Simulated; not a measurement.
# HfZrCN under changes of volume

One of the cells (12.452 Å³/atom); the others are scaled copies at fixed shape and fractional positions:

```
CELL_PARAMETERS angstrom
1.63761 0.94547 5.36163
-1.63761 0.94547 5.36163
0.00000 -1.89095 5.36163
ATOMIC_POSITIONS crystal
Hf 0.00096 0.00096 0.00096
Zr 0.49870 0.49870 0.49870
N 0.25240 0.25240 0.25240
C 0.74794 0.74794 0.74794
```

The cell comes from a database or a generator and needn't be the stable form of this composition.

- Program: an electronic-structure code
- Functional: PBEsol
- Potentials or basis: built-in PAW
- Cutoff: 420 eV (not typed: the program's choice for these potentials)
- k mesh: 9 × 9 × 9
- Occupations: fermi-dirac, width 0.05 eV
- Spin: no spin polarisation

```csv
volume (Å³/atom),energy over the lowest point (meV/atom),pressure (GPa),largest force (eV/Å)
11.705,8.45,8.5,0.287
11.954,0.00,2.5,0.263
12.203,0.32,-2.8,0.239
12.452,8.52,-7.6,0.216
12.701,?,?,?
12.950,45.45,-15.8,0.172
13.199,72.82,-19.3,0.151
```

Q: What does the run at 12.701 Å³/atom give?

A: Energy over the lowest point 23.81 meV/atom; pressure -11.9 GPa; largest force 0.194 eV/Å.

Worked out: A Birch-Murnaghan fit of order 3 (a polynomial in V^(-2/3)) to the other rows has its minimum at 12.07 Å³/atom with B0 = V·E''(V) = 260 GPa and B' = 4.2 at fixed shape and positions, which overstates the stiffness. It gives 23.80 meV/atom at 12.701 Å³/atom, against the run's 23.81, and -dE/dV = -12.0 GPa, against -11.9.

Energies are extrapolated to zero smearing.

Caveats: the PAW data sets come from PBE, with cores solved anew for the run's functional, which leaves a small shift of forces and pressure.

Time and hardware: 7 timed runs behind this (PBEsol single point; inputs of 4 atoms) took 6.7 to 11 s of wall time each (median 9.9 s), on one thread of Intel Xeon at 2.3 GHz. Launch command: `dft run input.yaml --threads 1 --pin off --max-ram 3584MiB --backend cpu --events-out ev --progress --plain --runs-dir out`. The hosts were shared with other jobs. The program was a development build.
